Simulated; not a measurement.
# N-butylpyridinium hexafluoroantimonate (C₉H₁₄F₆NSb): single points with varied inputs

Aim: run N-butylpyridinium hexafluoroantimonate (C₉H₁₄F₆NSb) under a spread of inputs, and see what each costs and gives.

Computed with an electronic-structure code, Gaussian basis. Level: the settings change from run to run.

### 1 The molecule

The geometry comes from an earlier relaxation with PBE-D4/def2-SVP; it is a stationary point, not always the lowest conformer. Sb takes a core potential in def2 sets; no spin-orbit term is included.

SMILES `CCCC[n+]1ccccc1.[F][Sb-]([F])([F])([F])([F])[F]`, 31 atoms, charge 0, spin multiplicity 1.

Atoms are counted from 1 here; the program's logs count them from 0.

Bond lengths: C1–C2 1.528 Å, C1–H11 1.110 Å, C1–H12 1.108 Å, C1–H13 1.111 Å, C2–C3 1.534 Å, C2–H14 1.111 Å, C2–H15 1.114 Å, C3–C4 1.527 Å, C3–H16 1.109 Å, C3–H17 1.113 Å, C4–N5 1.488 Å, C4–H18 1.109 Å, C4–H19 1.107 Å, N5–C6 1.359 Å, N5–C10 1.358 Å, C6–C7 1.391 Å, C6–H20 1.099 Å, C7–C8 1.406 Å and more. Angles: C2–C1–H11 110.9°, C2–C1–H12 111.2°, C2–C1–H13 111.8°, H11–C1–H12 107.4°, H11–C1–H13 107.7°, H12–C1–H13 107.6°, C1–C2–C3 112.7°, C1–C2–H14 109.9°, C1–C2–H15 110.0°, C3–C2–H14 107.7°, C3–C2–H15 109.8°, H14–C2–H15 106.7°, C2–C3–C4 110.5°, C2–C3–H16 107.9°, C2–C3–H17 111.1°, C4–C3–H16 109.0°, C4–C3–H17 110.4°, H16–C3–H17 107.8° and more.

### 2 PBE0-DH/def2-SVP

This run has charge -1, multiplicity 2.

Input file in.yaml:

```yaml
crystal:
  periodic: [false, false, false]
  atoms:
    - {symbol: C, position_ang: [-3.891001, -0.404835, 0.767957]}
    - {symbol: C, position_ang: [-2.794631, -0.046471, -0.233876]}
    - {symbol: C, position_ang: [-1.590916, 0.637664, 0.426917]}
    - {symbol: C, position_ang: [-0.524271, 0.967236, -0.615455]}
    - {symbol: N, position_ang: [0.803402, 1.300539, -0.031933]}
    - {symbol: C, position_ang: [1.343151, 2.536507, -0.195525]}
    - {symbol: C, position_ang: [2.622446, 2.822098, 0.270660]}
    - {symbol: C, position_ang: [3.366340, 1.807048, 0.897197]}
    - {symbol: C, position_ang: [2.790140, 0.541835, 1.057017]}
    - {symbol: C, position_ang: [1.495606, 0.313045, 0.592599]}
    - {symbol: H, position_ang: [-3.506797, -1.100207, 1.542943]}
    - {symbol: H, position_ang: [-4.744647, -0.904283, 0.267456]}
    - {symbol: H, position_ang: [-4.285488, 0.494817, 1.286992]}
    - {symbol: H, position_ang: [-2.426067, -0.966838, -0.736093]}
    - {symbol: H, position_ang: [-3.209154, 0.608959, -1.032975]}
    - {symbol: H, position_ang: [-1.164546, -0.065644, 1.170494]}
    - {symbol: H, position_ang: [-1.900617, 1.558898, 0.969292]}
    - {symbol: H, position_ang: [-0.330771, 0.093304, -1.269727]}
    - {symbol: H, position_ang: [-0.820049, 1.825604, -1.249087]}
    - {symbol: H, position_ang: [0.719020, 3.272261, -0.721150]}
    - {symbol: H, position_ang: [3.032886, 3.830914, 0.124916]}
    - {symbol: H, position_ang: [4.387525, 2.007290, 1.254201]}
    - {symbol: H, position_ang: [3.324441, -0.304648, 1.509180]}
    - {symbol: H, position_ang: [0.984253, -0.657641, 0.693631]}
    - {symbol: F, position_ang: [2.117710, -3.727999, -2.287210]}
    - {symbol: Sb, position_ang: [0.913756, -2.950791, -0.994405]}
    - {symbol: F, position_ang: [-0.649477, -3.172461, -2.118027]}
    - {symbol: F, position_ang: [1.180742, -1.164540, -1.804758]}
    - {symbol: F, position_ang: [0.633229, -4.632403, -0.091036]}
    - {symbol: F, position_ang: [-0.260151, -2.037869, 0.330114]}
    - {symbol: F, position_ang: [2.383925, -2.481371, 0.219680]}
basis:
  gaussian: {orbitals: def2-SVP}
total_charge: -1
magnetization: {spin_polarized: true, initial_magnetization: 1}
hamiltonian: {xc: {name: PBE0-DH}}
scf: {omitted_lower_state_checks: [starts]}
output: {forces: true}
```

Command:

```bash
$ dft run in.yaml --threads 2 --pin off --events-out ev --progress --plain --max-ram 32768MiB --backend cuda --devices 0, --max-vram 18GiB
```

The program printed:

```text
Functional definition: PBE0-DH
  name "PBE0-DH"
  cite "Brémond & Adamo, J. Chem. Phys. 135, 024106 (2011) doi:10.1063/1.3604569"
  cite "Perdew, Burke & Ernzerhof, Phys. Rev. Lett. 77, 3865 (1996) doi:10.1103/PhysRevLett.77.3865"
  parameter a = 1/2
  parameter c = 1/8
  exchange = (1 - a)*pbe_x + a*exact_x
  correlation = (1 - c)*pbe_c + c*(mp2_os + mp2_ss)
these checks for a lower state are left out or cut short: starts
3281 factors; integrals over basis functions are off by at most 1.5e-3 eV
mean field evaluation 1: about -33817.5220 eV, gradient 5.1e1 eV
mean field evaluation 2: about -33817.8020 eV, gradient 5.1e1 eV
mean field evaluation 4: about -33828.3292 eV, gradient 1.0e1 eV
mean field evaluation 8: about -33828.9186 eV, gradient 9.1e-1 eV
mean field evaluation 16: about -33828.9614 eV, gradient 5.1e-2 eV
mean field evaluation 32: about -33828.9615 eV, gradient 5.8e-5 eV
mean field -33828.96150451 eV, -1243.1914051969 hartree, gradient 6.8e-6 eV, S^2 0.812805; 0 other end points of the search recorded, 0 dependent functions left out
20 core orbitals not correlated: weight in the atoms' cores, before any rotation towards them, 1.000 or more for the frozen orbitals, at most 0.000 for the correlated occupied ones
reference -33828.96153364 eV, -1243.1914062675 hartree; 57, 56 occupied and 243, 244 virtual orbitals, 3281 factors
second order -89.76422376 eV of doubles, -0.00000000 eV of singles
the calculation of the forces begins
Total energy: -33840.18206161 eV, -1243.6037530648 hartree
Atom 0 at    -3.891001    -0.404835     0.767957 Å, force    -0.098557    -0.059889    -0.012837 eV/Å
Atom 1 at    -2.794631    -0.046471    -0.233876 Å, force     0.085828     0.048748     0.098237 eV/Å
Atom 2 at    -1.590916     0.637664     0.426917 Å, force    -0.093355    -0.056488    -0.145418 eV/Å
Atom 3 at    -0.524271     0.967236    -0.615455 Å, force     1.197095    -0.007581     0.291154 eV/Å
Atom 4 at     0.803402     1.300539    -0.031933 Å, force    -2.521455    -0.303727    -0.755087 eV/Å
Atom 5 at     1.343151     2.536507    -0.195525 Å, force     1.480697     1.729036     0.121385 eV/Å
Atom 6 at     2.622446     2.822098     0.270660 Å, force    -1.360223    -0.047245    -0.640895 eV/Å
Atom 7 at     3.366340     1.807048     0.897197 Å, force     1.444645     0.755323     0.426425 eV/Å
Atom 8 at     2.790140     0.541835     1.057017 Å, force    -1.908193    -1.083013    -0.452094 eV/Å
Atom 9 at     1.495606     0.313045     0.592599 Å, force     2.019058    -0.963617     1.311475 eV/Å
Atom 10 at    -3.506797    -1.100207     1.542943 Å, force    -0.113808     0.272012    -0.295612 eV/Å
Atom 11 at    -4.744647    -0.904283     0.267456 Å, force     0.257382     0.156752     0.181470 eV/Å
Atom 12 at    -4.285488     0.494817     1.286992 Å, force     0.166532    -0.314426    -0.193505 eV/Å
Atom 13 at    -2.426067    -0.966838    -0.736093 Å, force    -0.160601     0.353659     0.211432 eV/Å
Atom 14 at    -3.209154     0.608959    -1.032975 Å, force     0.119752    -0.226923     0.290994 eV/Å
Atom 15 at    -1.164546    -0.065644     1.170494 Å, force    -0.118349     0.309955    -0.285160 eV/Å
Atom 16 at    -1.900617     1.558898     0.969292 Å, force     0.092905    -0.324478    -0.190011 eV/Å
Atom 17 at    -0.330771     0.093304    -1.269727 Å, force    -0.356272     0.388126     0.209763 eV/Å
Atom 18 at    -0.820049     1.825604    -1.249087 Å, force     0.019826    -0.291099     0.197406 eV/Å
Atom 19 at     0.719020     3.272261    -0.721150 Å, force     0.252056    -0.226464     0.221541 eV/Å
Atom 20 at     3.032886     3.830914     0.124916 Å, force    -0.159120    -0.316152     0.028367 eV/Å
Atom 21 at     4.387525     2.007290     1.254201 Å, force    -0.376171    -0.059616    -0.138866 eV/Å
Atom 22 at     3.324441    -0.304648     1.509180 Å, force    -0.209422     0.328981    -0.147813 eV/Å
Atom 23 at     0.984253    -0.657641     0.693631 Å, force     0.458657     0.792463     0.021767 eV/Å
Atom 24 at     2.117710    -3.727999    -2.287210 Å, force    -0.629069     0.191530     0.579475 eV/Å
Atom 25 at     0.913756    -2.950791    -0.994405 Å, force     0.210866     1.732131     0.629830 eV/Å
Atom 26 at    -0.649477    -3.172461    -2.118027 Å, force     0.775241    -0.108813     0.483912 eV/Å
Atom 27 at     1.180742    -1.164540    -1.804758 Å, force    -0.189734    -1.529865     0.193951 eV/Å
Atom 28 at     0.633229    -4.632403    -0.091036 Å, force     0.115569     0.647848    -0.514145 eV/Å
Atom 29 at    -0.260151    -2.037869     0.330114 Å, force     0.442050    -1.021174    -0.903772 eV/Å
Atom 30 at     2.383925    -2.481371     0.219680 Å, force    -0.843830    -0.765994    -0.823369 eV/Å
Dipole moment:    -0.702670     0.514584     0.046439 e Å
Checks for a lower state left out: starts
```

It took 29 s on 1 × H100 (card shared with other runs) with 2 threads of AMD EPYC 7R13, shared host; peak host memory 3.7 GiB.

Largest force 2.650 eV/Å, ⟨S²⟩ 0.813.

### 3 PBEsol/def2-mTZVPP

Options: density fitting with def2-universal-jkfit.

Edit in.yaml of step 2 so:

```diff
@@ -35,6 +35,4 @@
 basis:
-  gaussian: {orbitals: def2-SVP}
-total_charge: -1
-magnetization: {spin_polarized: true, initial_magnetization: 1}
-hamiltonian: {xc: {name: PBE0-DH}}
+  gaussian: {orbitals: def2-mTZVPP, fitting: {mean_field: def2-universal-jkfit}}
+hamiltonian: {xc: {name: PBEsol}}
 scf: {omitted_lower_state_checks: [starts]}
```

Same command.

The program printed:

```text
Functional definition: PBEsol
  name "PBEsol"
  cite "Perdew et al., Phys. Rev. Lett. 100, 136406 (2008) doi:10.1103/PhysRevLett.100.136406"
  cite "Perdew, Burke & Ernzerhof, Phys. Rev. Lett. 77, 3865 (1996) doi:10.1103/PhysRevLett.77.3865"
  parent pbesol
  exchange = pbesol_x
  correlation = pbesol_c
these checks for a lower state are left out or cut short: starts
1684 factors; integrals over basis functions are off by at most 1.6e0 eV
mean field evaluation 1: about -33743.6823 eV, gradient 1.2e2 eV
mean field evaluation 2: about -33685.7925 eV, gradient 2.2e2 eV
mean field evaluation 4: about -33773.3097 eV, gradient 1.4e1 eV
mean field evaluation 8: about -33773.6921 eV, gradient 2.6e-1 eV
mean field evaluation 16: about -33773.6831 eV, gradient 2.6e-4 eV
mean field -33773.68308979 eV, -1241.1599609253 hartree, gradient 4.1e-5 eV, S^2 0.000000; 0 other end points of the search recorded, 0 dependent functions left out
the calculation of the forces begins
reference -33773.68315233 eV, -1241.1599632234 hartree; 76, 76 occupied and 369, 369 virtual orbitals, 1684 factors
Total energy: -33773.68315233 eV, -1241.1599632234 hartree
Atom 0 at    -3.891001    -0.404835     0.767957 Å, force     0.005704     0.024203     0.063010 eV/Å
Atom 1 at    -2.794631    -0.046471    -0.233876 Å, force     0.045118     0.065418    -0.080110 eV/Å
Atom 2 at    -1.590916     0.637664     0.426917 Å, force    -0.012477     0.051179     0.048288 eV/Å
Atom 3 at    -0.524271     0.967236    -0.615455 Å, force    -0.034851     0.037242     0.021889 eV/Å
Atom 4 at     0.803402     1.300539    -0.031933 Å, force     0.199871     0.063590     0.080954 eV/Å
Atom 5 at     1.343151     2.536507    -0.195525 Å, force     0.168969    -0.108084     0.101607 eV/Å
Atom 6 at     2.622446     2.822098     0.270660 Å, force    -0.116666    -0.274788     0.026452 eV/Å
Atom 7 at     3.366340     1.807048     0.897197 Å, force    -0.279723    -0.033838    -0.079399 eV/Å
Atom 8 at     2.790140     0.541835     1.057017 Å, force    -0.166236     0.238947    -0.147393 eV/Å
Atom 9 at     1.495606     0.313045     0.592599 Å, force     0.148795     0.259815     0.044231 eV/Å
Atom 10 at    -3.506797    -1.100207     1.542943 Å, force    -0.056846     0.115348    -0.138926 eV/Å
Atom 11 at    -4.744647    -0.904283     0.267456 Å, force     0.164977     0.089891     0.072898 eV/Å
Atom 12 at    -4.285488     0.494817     1.286992 Å, force     0.078995    -0.152120    -0.103838 eV/Å
Atom 13 at    -2.426067    -0.966838    -0.736093 Å, force    -0.079298     0.122743     0.076701 eV/Å
Atom 14 at    -3.209154     0.608959    -1.032975 Å, force     0.056636    -0.097776     0.140569 eV/Å
Atom 15 at    -1.164546    -0.065644     1.170494 Å, force    -0.040398     0.089978    -0.062755 eV/Å
Atom 16 at    -1.900617     1.558898     0.969292 Å, force     0.035256    -0.148789    -0.090716 eV/Å
Atom 17 at    -0.330771     0.093304    -1.269727 Å, force    -0.032001     0.044913     0.069968 eV/Å
Atom 18 at    -0.820049     1.825604    -1.249087 Å, force     0.048158    -0.090564     0.097520 eV/Å
Atom 19 at     0.719020     3.272261    -0.721150 Å, force     0.088502    -0.155344     0.091516 eV/Å
Atom 20 at     3.032886     3.830914     0.124916 Å, force    -0.071663    -0.176257     0.023699 eV/Å
Atom 21 at     4.387525     2.007290     1.254201 Å, force    -0.166585    -0.036799    -0.070950 eV/Å
Atom 22 at     3.324441    -0.304648     1.509180 Å, force    -0.068608     0.152133    -0.053422 eV/Å
Atom 23 at     0.984253    -0.657641     0.693631 Å, force     0.009337     0.120915    -0.052209 eV/Å
Atom 24 at     2.117710    -3.727999    -2.287210 Å, force    -0.288761     0.187072     0.318387 eV/Å
Atom 25 at     0.913756    -2.950791    -0.994405 Å, force    -0.053285     0.024725     0.017000 eV/Å
Atom 26 at    -0.649477    -3.172461    -2.118027 Å, force     0.384537     0.017079     0.244598 eV/Å
Atom 27 at     1.180742    -1.164540    -1.804758 Å, force    -0.036355    -0.401382     0.156313 eV/Å
Atom 28 at     0.633229    -4.632403    -0.091036 Å, force     0.069580     0.383407    -0.213216 eV/Å
Atom 29 at    -0.260151    -2.037869     0.330114 Å, force     0.296691    -0.264950    -0.323854 eV/Å
Atom 30 at     2.383925    -2.481371     0.219680 Å, force    -0.297375    -0.147909    -0.278813 eV/Å
Dipole moment:     0.222266     2.924116     0.783152 e Å
Checks for a lower state left out: starts
```

It took 4 s on 1 × H100 (card shared with other runs) with 2 threads of AMD EPYC 7R13, shared host; peak host memory 0.84 GiB.

Largest force 0.513 eV/Å, dipole 14.58 D.

(Continued in part 2 of 2.)
